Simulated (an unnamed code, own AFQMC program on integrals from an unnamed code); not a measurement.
**The phosphorus atom (quartet): quantum Monte Carlo beside coupled cluster, def2-SVP**

Aim: compute the phosphorus atom (quartet) with auxiliary-field quantum Monte Carlo on the same integrals as coupled cluster, and set the energies side by side.

Computed with the unnamed code, Gaussian basis, and an in-house AFQMC program on its integrals; all values are calculated. Level: def2-SVP, frozen cores.

The runs, in order: Full CI; PBE (unrestricted); r2SCAN (unrestricted); PBE0 (unrestricted); B3LYP (unrestricted); wB97M-V (unrestricted); B2PLYP (unrestricted); CCSD(T) on UHF; Full CI; Full CI (sextet); CCSDT(Q) on UHF; CCSDTQ on UHF; Phaseless AFQMC, CISD trial on UHF; Phaseless AFQMC, single-determinant trial on UHF; Free-projection AFQMC, CISD trial on UHF.

## Step 1: The atom

A free atom, in its lowest state of this spin that the program finds.

1 atom, charge 0, spin multiplicity 4.

## Step 2: Full CI

Input file in.yaml:

```yaml
crystal:
  periodic: [false, false, false]
  atoms:
    - {symbol: P, position_ang: [0.000000, 0.000000, 0.000000]}
basis:
  gaussian: {orbitals: def2-SVP}
magnetization: {spin_polarized: false, initial_magnetization: 3}
correlation: {method: fci, electrons: outside_noble_gas}
```

On the command line:

```console
$ dft run in.yaml --threads 1 --pin off --events-out ev --progress --plain --max-ram 24576MiB --backend cuda --devices 0, --max-vram 18GiB
```

Log:

```text
Functional definition: HF
  name "HF"
  cite "Fock, Z. Phys. 61, 126 (1930) doi:10.1007/BF01340294"
  parent pbe
  exchange = exact_x
  correlation = 0
131 factors; integrals over basis functions are off by at most 2.6e-8 eV
mean field evaluation 1: about -9267.9497 eV, gradient 4.2e0 eV
mean field evaluation 2: about -9267.9497 eV, gradient 4.2e0 eV
mean field evaluation 4: about -9268.1230 eV, gradient 2.5e-1 eV
mean field evaluation 8: about -9268.1265 eV, gradient 6.4e-7 eV
mean field -9268.12654710 eV, -340.5973684440 hartree, gradient 1.7e-6 eV, S^2 3.750000; 0 other end points of the search recorded, 0 dependent functions left out
mean field evaluation 16: about -9268.1284 eV, gradient 1.7e-1 eV
5 core orbitals not correlated: weight in the atoms' cores, before any rotation towards them, 1.000 or more for the frozen orbitals, at most 0.000 for the correlated occupied ones
reference -9268.12654710 eV, -340.5973684440 hartree; 4, 1 occupied and 9, 12 virtual orbitals, 131 factors
state -9270.30034580 eV, -340.6772540731 hartree
Total energy: -9270.30034580 eV, -340.6772540731 hartree
```

Run time: 17 s. Hardware: 1 × NVIDIA H100 80GB HBM3 with 1 thread of AMD EPYC 7R13 (Zen 3), shared host.

From the report: 1,220 determinants, symmetry Au.

## Step 3: PBE (unrestricted)

Input file in.yaml:

```yaml
crystal:
  periodic: [false, false, false]
  atoms:
    - {symbol: P, position_ang: [0.000000, 0.000000, 0.000000]}
basis:
  gaussian: {orbitals: def2-SVP}
magnetization: {spin_polarized: true, initial_magnetization: 3}
hamiltonian: {xc: {name: PBE}}
output: {orbitals: {seedname: orbitals}}
```

On the command line:

```console
$ dft run in.yaml --threads 1 --pin off --events-out ev --progress --plain --max-ram 8192MiB --backend cpu
```

Log:

```text
Functional definition: PBE
  name "PBE"
  cite "Perdew, Burke & Ernzerhof, Phys. Rev. Lett. 77, 3865 (1996) doi:10.1103/PhysRevLett.77.3865"
  parent pbe
  parameter kappa = 0.804
  parameter beta = 0.06672455060314922
  exchange = pbe_x(kappa = kappa, mu = beta*pi^2/3)
  correlation = pbe_c(beta = beta)
159 factors; their error is unknown
mean field evaluation 1: about -9278.7061 eV, gradient 2.5e0 eV
mean field evaluation 2: about -9278.7459 eV, gradient 1.4e0 eV
mean field evaluation 4: about -9278.7534 eV, gradient 3.7e-2 eV
mean field evaluation 8: about -9278.7534 eV, gradient 1.7e-5 eV
mean field -9278.75344932 eV, -340.9878998975 hartree, gradient 1.7e-5 eV, S^2 3.750080; 0 other end points of the search recorded, 0 dependent functions left out
reference -9278.75346538 eV, -340.9879004878 hartree; 9, 6 occupied and 9, 12 virtual orbitals, 159 factors
Total energy: -9278.75346538 eV, -340.9879004878 hartree
```

Wall time 0.34 s (1 thread of AMD EPYC 7R13 (Zen 3), shared host).

From the report: ⟨S²⟩ of the determinant 3.750 (pure quartet: 3.75).

## Step 4: r2SCAN (unrestricted)

Edit in.yaml of step 3 so:

```diff
@@ -7,3 +7,2 @@
 magnetization: {spin_polarized: true, initial_magnetization: 3}
-hamiltonian: {xc: {name: PBE}}
-output: {orbitals: {seedname: orbitals}}
+hamiltonian: {xc: {name: r2SCAN}}
```

The command is unchanged.

Log:

```text
Functional definition: r2SCAN
  name "r2SCAN"
  cite "Furness, Kaplan, Ning, Perdew & Sun, J. Phys. Chem. Lett. 11, 8208 (2020) doi:10.1021/acs.jpclett.0c02405"
  cite "Furness, Kaplan, Ning, Perdew & Sun, J. Phys. Chem. Lett. 11, 9248 (2020) doi:10.1021/acs.jpclett.0c03077"
  parent r2scan
  parameter k0 = 0.174
  parameter k1 = 0.065
  parameter a1 = 4.9479
  exchange = r2scan_x(k0 = k0, k1 = k1, a1 = a1)
  correlation = r2scan_c
159 factors; their error is unknown
mean field evaluation 1: about -9282.4805 eV, gradient 2.1e0 eV
mean field evaluation 2: about -9282.5143 eV, gradient 9.1e-1 eV
mean field evaluation 4: about -9282.5194 eV, gradient 1.2e-2 eV
mean field evaluation 8: about -9282.5140 eV, gradient 8.6e-6 eV
mean field -9282.51403519 eV, -341.1260988792 hartree, gradient 7.1e-6 eV, S^2 3.750189; 0 other end points of the search recorded, 0 dependent functions left out
reference -9282.51404092 eV, -341.1260990898 hartree; 9, 6 occupied and 9, 12 virtual orbitals, 159 factors
Total energy: -9282.51404092 eV, -341.1260990898 hartree
```

Run time: 0.58 s. Hardware: 1 thread of AMD EPYC 7R13 (Zen 3), shared host.

From the report: ⟨S²⟩ of the determinant 3.750 (pure quartet: 3.75).

## Step 5: PBE0 (unrestricted)

Edit in.yaml of step 4 so:

```diff
@@ -7,2 +7,3 @@
 magnetization: {spin_polarized: true, initial_magnetization: 3}
-hamiltonian: {xc: {name: r2SCAN}}
+hamiltonian: {xc: {name: PBE0}}
+output: {orbitals: {seedname: orbitals}}
```

Launched as before.

Log:

```text
Functional definition: PBE0
  name "PBE0"
  cite "Adamo & Barone, J. Chem. Phys. 110, 6158 (1999) doi:10.1063/1.478522"
  cite "Perdew, Burke & Ernzerhof, Phys. Rev. Lett. 77, 3865 (1996) doi:10.1103/PhysRevLett.77.3865"
  parent pbe
  parameter a = 0.25
  parameter kappa = 0.804
  parameter beta = 0.06672455060314922
  exchange = (1 - a)*pbe_x(kappa = kappa, mu = beta*pi^2/3) + a*exact_x
  correlation = pbe_c(beta = beta)
98 factors; integrals over basis functions are off by at most 6.7e-5 eV
mean field evaluation 1: about -9279.6366 eV, gradient 1.9e0 eV
mean field evaluation 2: about -9279.6631 eV, gradient 6.2e-1 eV
mean field evaluation 4: about -9279.6687 eV, gradient 5.2e-2 eV
mean field evaluation 8: about -9279.6687 eV, gradient 2.9e-6 eV
mean field -9279.66867924 eV, -341.0215339768 hartree, gradient 3.3e-6 eV, S^2 3.750063; 0 other end points of the search recorded, 0 dependent functions left out
reference -9279.66869124 eV, -341.0215344178 hartree; 9, 6 occupied and 9, 12 virtual orbitals, 98 factors
Total energy: -9279.66869124 eV, -341.0215344178 hartree
```

Run time: 0.27 s. Hardware: 1 thread of AMD EPYC 7R13 (Zen 3), shared host.

From the report: ⟨S²⟩ of the determinant 3.750 (pure quartet: 3.75).

## Step 6: B3LYP (unrestricted)

Edit in.yaml of step 5 so:

```diff
@@ -7,3 +7,2 @@
 magnetization: {spin_polarized: true, initial_magnetization: 3}
-hamiltonian: {xc: {name: PBE0}}
-output: {orbitals: {seedname: orbitals}}
+hamiltonian: {xc: {name: B3LYP}}
```

Launched as before.

Log:

```text
Functional definition: B3LYP
  name "B3LYP"
  cite "Stephens, Devlin, Chabalowski & Frisch, J. Phys. Chem. 98, 11623 (1994) doi:10.1021/j100096a001"
  cite "Becke, Phys. Rev. A 38, 3098 (1988) doi:10.1103/PhysRevA.38.3098"
  cite "Lee, Yang & Parr, Phys. Rev. B 37, 785 (1988) doi:10.1103/PhysRevB.37.785"
  cite "Vosko, Wilk & Nusair, Can. J. Phys. 58, 1200 (1980) doi:10.1139/p80-159"
  parameter a0 = 0.2
  parameter ax = 0.72
  parameter ac = 0.81
  exchange = (1 - a0 - ax)*slater_x + ax*b88_x + a0*exact_x
  correlation = (1 - ac)*vwn_rpa_c + ac*lyp_c
98 factors; integrals over basis functions are off by at most 6.7e-5 eV
mean field evaluation 1: about -9283.5567 eV, gradient 2.2e0 eV
mean field evaluation 2: about -9283.5904 eV, gradient 9.5e-1 eV
mean field evaluation 4: about -9283.5990 eV, gradient 5.2e-2 eV
mean field evaluation 8: about -9283.5990 eV, gradient 3.7e-6 eV
mean field -9283.59901886 eV, -341.1659712936 hartree, gradient 4.3e-6 eV, S^2 3.750295; 0 other end points of the search recorded, 0 dependent functions left out
reference -9283.59913751 eV, -341.1659756541 hartree; 9, 6 occupied and 9, 12 virtual orbitals, 98 factors
Total energy: -9283.59913751 eV, -341.1659756541 hartree
```

It took 0.36 s on 1 thread of AMD EPYC 7R13 (Zen 3), shared host.

From the report: ⟨S²⟩ of the determinant 3.750 (pure quartet: 3.75).

## Step 7: wB97M-V (unrestricted)

Edit in.yaml of step 6 so:

```diff
@@ -7,2 +7,3 @@
 magnetization: {spin_polarized: true, initial_magnetization: 3}
-hamiltonian: {xc: {name: B3LYP}}
+hamiltonian: {xc: {name: wB97M-V}}
+output: {orbitals: {seedname: orbitals}}
```

Launched as before.

Log:

```text
Functional definition: wB97M-V
  name "wB97M-V"
  cite "Mardirossian & Head-Gordon, J. Chem. Phys. 144, 214110 (2016) doi:10.1063/1.4952647"
  cite "Becke, J. Chem. Phys. 107, 8554 (1997) doi:10.1063/1.475007"
  cite "Vydrov & Van Voorhis, J. Chem. Phys. 133, 244103 (2010) doi:10.1063/1.3521275"
  # Of w^i u^j: cxij and so on, Table III.
  parameter omega = 0.3/bohr
  parameter cx = 0.15
  parameter cx01 = 1.007
  parameter cx10 = 0.259
  parameter css00 = 0.443
  parameter css04 = -1.437
  parameter css10 = -4.535
  parameter css20 = -3.390
  parameter css43 = 4.278
  parameter cos00 = 1.000
  parameter cos10 = 1.358
  parameter cos20 = 2.924
  parameter cos21 = -8.812
  parameter cos60 = -1.390
  parameter cos61 = 9.142
  parameter b = 6.0
  parameter c = 0.01
  gx(w, u) = 1 - cx + cx01*u + cx10*w
  gss(w, u) = css00 + css04*u^4 + css10*w + css20*w^2 + css43*w^4*u^3
  gos(w, u) = cos00 + cos10*w + (cos20 + cos21*u)*w^2 + (cos60 + cos61*u)*w^6
  exchange = spin_sum(e_x_unif_sr(omega)*gx(b97_w, b97_u_x)) + cx*exact_x_sr(omega) + exact_x_lr(omega)
  correlation = spin_sum(e_c_pw_mod_same_spin*gss(b97_w, b97_u_same))
      + integral(e_c_pw_mod_opposite_spin*gos(b97_w_opposite, b97_u_opposite)) + vv10(b, c)
98 factors; integrals over basis functions are off by at most 6.7e-5 eV
44 factors; integrals over basis functions are off by at most 8.5e-6 eV
mean field evaluation 1: about -9282.5173 eV, gradient 1.4e0 eV
mean field evaluation 2: about -9282.5352 eV, gradient 3.5e-1 eV
mean field evaluation 4: about -9282.5375 eV, gradient 9.0e-2 eV
mean field evaluation 8: about -9282.5376 eV, gradient 2.7e-5 eV
mean field -9282.53762654 eV, -341.1269658455 hartree, gradient 4.4e-5 eV, S^2 3.750071; 0 other end points of the search recorded, 0 dependent functions left out
reference -9282.53764660 eV, -341.1269665825 hartree; 9, 6 occupied and 9, 12 virtual orbitals, 98 factors
Total energy: -9282.53764660 eV, -341.1269665825 hartree
```

Run time: 0.73 s. Hardware: 1 thread of AMD EPYC 7R13 (Zen 3), shared host.

From the report: ⟨S²⟩ of the determinant 3.750 (pure quartet: 3.75).

## Step 8: B2PLYP (unrestricted)

Input file in.yaml:

```yaml
crystal:
  periodic: [false, false, false]
  atoms:
    - {symbol: P, position_ang: [0.000000, 0.000000, 0.000000]}
basis:
  gaussian: {orbitals: def2-SVP}
magnetization: {spin_polarized: true, initial_magnetization: 3}
hamiltonian: {xc: {name: B2PLYP}}
correlation: {electrons: outside_noble_gas}
```

Launched as before.

Log:

```text
Functional definition: B2PLYP
  name "B2PLYP"
  cite "Grimme, J. Chem. Phys. 124, 034108 (2006) doi:10.1063/1.2148954"
  cite "Becke, Phys. Rev. A 38, 3098 (1988) doi:10.1103/PhysRevA.38.3098"
  cite "Lee, Yang & Parr, Phys. Rev. B 37, 785 (1988) doi:10.1103/PhysRevB.37.785"
  parameter a = 0.53
  parameter c = 0.27
  exchange = (1 - a)*b88_x + a*exact_x
  correlation = (1 - c)*lyp_c + c*(mp2_os + mp2_ss)
98 factors; integrals over basis functions are off by at most 6.7e-5 eV
mean field evaluation 1: about -9279.1163 eV, gradient 1.8e0 eV
mean field evaluation 2: about -9279.1267 eV, gradient 1.7e0 eV
mean field evaluation 4: about -9279.1530 eV, gradient 8.9e-2 eV
mean field evaluation 8: about -9279.1532 eV, gradient 7.8e-4 eV
mean field -9279.15322555 eV, -341.0025914028 hartree, gradient 2.5e-6 eV, S^2 3.750254; 0 other end points of the search recorded, 0 dependent functions left out
5 core orbitals not correlated: weight in the atoms' cores, before any rotation towards them, 1.000 or more for the frozen orbitals, at most 0.000 for the correlated occupied ones
reference -9279.15330097 eV, -341.0025941745 hartree; 4, 1 occupied and 9, 12 virtual orbitals, 98 factors
second order -2.06746876 eV of doubles, -0.00000000 eV of singles
Total energy: -9279.71151753 eV, -341.0231082549 hartree
```

Wall time 0.24 s (1 thread of AMD EPYC 7R13 (Zen 3), shared host).

From the report: ⟨S²⟩ of the determinant 3.750 (pure quartet: 3.75).

## Step 9: CCSD(T) on UHF

Input file in.yaml:

```yaml
crystal:
  periodic: [false, false, false]
  atoms:
    - {symbol: P, position_ang: [0.000000, 0.000000, 0.000000]}
basis:
  gaussian: {orbitals: def2-SVP}
magnetization: {spin_polarized: true, initial_magnetization: 3}
correlation: {method: ccsd_t, electrons: outside_noble_gas, hamiltonian_folder: ham}
```

On the command line:

```console
$ dft run in.yaml --threads 1 --pin off --events-out ev --progress --plain --max-ram 24576MiB --backend cuda --devices 0, --max-vram 18GiB
```

Log:

```text
Functional definition: HF
  name "HF"
  cite "Fock, Z. Phys. 61, 126 (1930) doi:10.1007/BF01340294"
  parent pbe
  exchange = exact_x
  correlation = 0
98 factors; integrals over basis functions are off by at most 6.7e-5 eV
mean field evaluation 1: about -9268.0446 eV, gradient 2.6e0 eV
mean field evaluation 2: about -9268.0564 eV, gradient 2.6e0 eV
mean field evaluation 4: about -9268.1284 eV, gradient 1.7e-1 eV
mean field evaluation 8: about -9268.1286 eV, gradient 1.3e-3 eV
mean field evaluation 16: about -9268.1283 eV, gradient 1.9e-1 eV
mean field -9268.12861744 eV, -340.5974445276 hartree, gradient 1.2e-6 eV, S^2 3.750195; 0 other end points of the search recorded, 0 dependent functions left out
5 core orbitals not correlated: weight in the atoms' cores, before any rotation towards them, 1.000 or more for the frozen orbitals, at most 0.000 for the correlated occupied ones
reference -9268.12861744 eV, -340.5974445276 hartree; 4, 1 occupied and 9, 12 virtual orbitals, 98 factors
second order -1.67056894 eV of doubles, -0.00000000 eV of singles
cycle   1  -2.02853071 eV  change   -3.6e-1 eV  update   4.1e-2
cycle   2  -2.13332596 eV  change   -1.0e-1 eV  update   1.2e-2
cycle   3  -2.13450431 eV  change   -1.2e-3 eV  update   1.5e-3
cycle   4  -2.13506752 eV  change   -5.6e-4 eV  update   2.4e-4
cycle   5  -2.13488236 eV  change    1.9e-4 eV  update   5.5e-5
cycle   6  -2.13494966 eV  change   -6.7e-5 eV  update   1.5e-5
cycle   7  -2.13492618 eV  change    2.3e-5 eV  update   2.4e-6
cycle   8  -2.13493136 eV  change   -5.2e-6 eV  update   4.8e-7
perturbative correction -0.02781998 eV, -0.0010223653 hartree
Total energy: -9270.29136877 eV, -340.6769241732 hartree
```

It took 26 s on 1 × NVIDIA H100 80GB HBM3 with 1 thread of AMD EPYC 7R13 (Zen 3), shared host.

From the report: ⟨S²⟩ of the determinant 3.750 (pure quartet: 3.75); correlation -2.1628 eV; T1 0.005; largest double amplitude 0.06.

This run also writes the integrals to the folder ham.

## Step 10: Full CI

Input file in.yaml:

```yaml
hamiltonian:
  integrals:
    folder: ../ham
correlation: {method: fci}
```

Same command.

Log:

```text
Functional definition: HF
  name "HF"
  cite "Fock, Z. Phys. 61, 126 (1930) doi:10.1007/BF01340294"
  parent pbe
  exchange = exact_x
  correlation = 0
reference -9268.12861744 eV, -340.5974445276 hartree; 4, 1 occupied and 9, 12 virtual orbitals, 98 factors
state -9270.30082684 eV, -340.6772717507 hartree
Total energy: -9270.30082684 eV, -340.6772717507 hartree
```

It took 5.5 s on 1 × NVIDIA H100 80GB HBM3 with 1 thread of AMD EPYC 7R13 (Zen 3), shared host.

From the report: 1,220 determinants.

## Step 11: Full CI (sextet)

Input file in.yaml:

```yaml
crystal:
  periodic: [false, false, false]
  atoms:
    - {symbol: P, position_ang: [0.000000, 0.000000, 0.000000]}
basis:
  gaussian: {orbitals: def2-SVP}
magnetization: {spin_polarized: false, initial_magnetization: 5}
correlation: {method: fci, electrons: outside_noble_gas}
```

Launched as before.

Log:

```text
Functional definition: HF
  name "HF"
  cite "Fock, Z. Phys. 61, 126 (1930) doi:10.1007/BF01340294"
  parent pbe
  exchange = exact_x
  correlation = 0
131 factors; integrals over basis functions are off by at most 2.6e-8 eV
mean field evaluation 1: about -9251.3647 eV, gradient 9.3e0 eV
mean field evaluation 2: about -9252.1986 eV, gradient 8.8e0 eV
mean field evaluation 4: about -9252.9512 eV, gradient 3.9e-2 eV
mean field evaluation 8: about -9252.9671 eV, gradient 9.7e-7 eV
mean field -9252.96711207 eV, -340.0402694822 hartree, gradient 1.8e-6 eV, S^2 8.750000; 0 other end points of the search recorded, 0 dependent functions left out
mean field evaluation 16: about -9252.9657 eV, gradient 2.1e-2 eV
5 core orbitals not correlated: weight in the atoms' cores, before any rotation towards them, 1.000 or more for the frozen orbitals, at most 0.000 for the correlated occupied ones
reference -9252.96711207 eV, -340.0402694822 hartree; 5, 0 occupied and 8, 13 virtual orbitals, 131 factors
state -9253.91343128 eV, -340.0750460717 hartree
Total energy: -9253.91343128 eV, -340.0750460717 hartree
```

Run time: 3.2 s. Hardware: 1 × NVIDIA H100 80GB HBM3 with 1 thread of AMD EPYC 7R13 (Zen 3), shared host.

From the report: 168 determinants, symmetry Au.

## Step 12: CCSDT(Q) on UHF

Input file in.yaml:

```yaml
crystal:
  periodic: [false, false, false]
  atoms:
    - {symbol: P, position_ang: [0.000000, 0.000000, 0.000000]}
basis:
  gaussian: {orbitals: def2-SVP}
magnetization: {spin_polarized: true, initial_magnetization: 3}
correlation: {method: ccsdt_q, electrons: outside_noble_gas}
```

Launched as before.

Log:

```text
Functional definition: HF
  name "HF"
  cite "Fock, Z. Phys. 61, 126 (1930) doi:10.1007/BF01340294"
  parent pbe
  exchange = exact_x
  correlation = 0
131 factors; integrals over basis functions are off by at most 2.6e-8 eV
mean field evaluation 1: about -9268.0446 eV, gradient 2.6e0 eV
mean field evaluation 2: about -9268.0564 eV, gradient 2.6e0 eV
mean field evaluation 4: about -9268.1284 eV, gradient 1.7e-1 eV
mean field evaluation 8: about -9268.1286 eV, gradient 1.3e-3 eV
mean field evaluation 16: about -9268.1283 eV, gradient 1.9e-1 eV
mean field -9268.12861803 eV, -340.5974445493 hartree, gradient 1.2e-6 eV, S^2 3.750195; 0 other end points of the search recorded, 0 dependent functions left out
5 core orbitals not correlated: weight in the atoms' cores, before any rotation towards them, 1.000 or more for the frozen orbitals, at most 0.000 for the correlated occupied ones
reference -9268.12861803 eV, -340.5974445493 hartree; 4, 1 occupied and 9, 12 virtual orbitals, 131 factors
second order -1.67057960 eV of doubles, -0.00000000 eV of singles
cycle   1  -2.02854356 eV  change   -3.6e-1 eV  update   4.4e-2
cycle   2  -2.16314450 eV  change   -1.3e-1 eV  update   1.4e-2
cycle   3  -2.17073232 eV  change   -7.6e-3 eV  update   1.8e-3
cycle   4  -2.17048312 eV  change    2.5e-4 eV  update   3.1e-4
cycle   5  -2.17018071 eV  change    3.0e-4 eV  update   9.6e-5
cycle   6  -2.17027983 eV  change   -9.9e-5 eV  update   2.6e-5
cycle   7  -2.17027570 eV  change    4.1e-6 eV  update   3.8e-6
cycle   8  -2.17027835 eV  change   -2.7e-6 eV  update   4.8e-7
cycle   9  -2.17027708 eV  change    1.3e-6 eV  update   1.5e-7
cycle  10  -2.17027705 eV  change    3.4e-8 eV  update   1.5e-8
perturbative correction -0.00149915 eV, -0.0000550926 hartree
Total energy: -9270.30039422 eV, -340.6772558523 hartree
```

Run time: 3.8 s. Hardware: 1 × NVIDIA H100 80GB HBM3 with 1 thread of AMD EPYC 7R13 (Zen 3), shared host.

From the report: ⟨S²⟩ of the determinant 3.750 (pure quartet: 3.75); correlation -2.1718 eV; T1 0.005; largest double amplitude 0.06.

## Step 13: CCSDTQ on UHF

Edit in.yaml of step 12 so:

```diff
@@ -7,2 +7,2 @@
 magnetization: {spin_polarized: true, initial_magnetization: 3}
-correlation: {method: ccsdt_q, electrons: outside_noble_gas}
+correlation: {method: ccsdtq, electrons: outside_noble_gas}
```

Same command.

Log:

```text
Functional definition: HF
  name "HF"
  cite "Fock, Z. Phys. 61, 126 (1930) doi:10.1007/BF01340294"
  parent pbe
  exchange = exact_x
  correlation = 0
131 factors; integrals over basis functions are off by at most 2.6e-8 eV
mean field evaluation 1: about -9268.0446 eV, gradient 2.6e0 eV
mean field evaluation 2: about -9268.0564 eV, gradient 2.6e0 eV
mean field evaluation 4: about -9268.1284 eV, gradient 1.7e-1 eV
mean field evaluation 8: about -9268.1286 eV, gradient 1.3e-3 eV
mean field evaluation 16: about -9268.1283 eV, gradient 1.9e-1 eV
mean field -9268.12861803 eV, -340.5974445493 hartree, gradient 1.2e-6 eV, S^2 3.750195; 0 other end points of the search recorded, 0 dependent functions left out
5 core orbitals not correlated: weight in the atoms' cores, before any rotation towards them, 1.000 or more for the frozen orbitals, at most 0.000 for the correlated occupied ones
reference -9268.12861803 eV, -340.5974445493 hartree; 4, 1 occupied and 9, 12 virtual orbitals, 131 factors
second order -1.67057960 eV of doubles, -0.00000000 eV of singles
cycle   1  -2.02854365 eV  change   -3.6e-1 eV  update   4.4e-2
cycle   2  -2.16536629 eV  change   -1.4e-1 eV  update   1.4e-2
cycle   3  -2.17263833 eV  change   -7.3e-3 eV  update   1.8e-3
cycle   4  -2.17234656 eV  change    2.9e-4 eV  update   2.9e-4
cycle   5  -2.17211021 eV  change    2.4e-4 eV  update   8.9e-5
cycle   6  -2.17221131 eV  change   -1.0e-4 eV  update   2.3e-5
cycle   7  -2.17220578 eV  change    5.5e-6 eV  update   4.1e-6
cycle   8  -2.17220603 eV  change   -2.6e-7 eV  update   6.1e-7
Total energy: -9270.30082406 eV, -340.6772716487 hartree
```

Run time: 4.2 s. Hardware: 1 × NVIDIA H100 80GB HBM3 with 1 thread of AMD EPYC 7R13 (Zen 3), shared host.

From the report: ⟨S²⟩ of the determinant 3.750 (pure quartet: 3.75); correlation -2.1722 eV; T1 0.005; largest double amplitude 0.06.

(Part 1 of 2 ends here.)
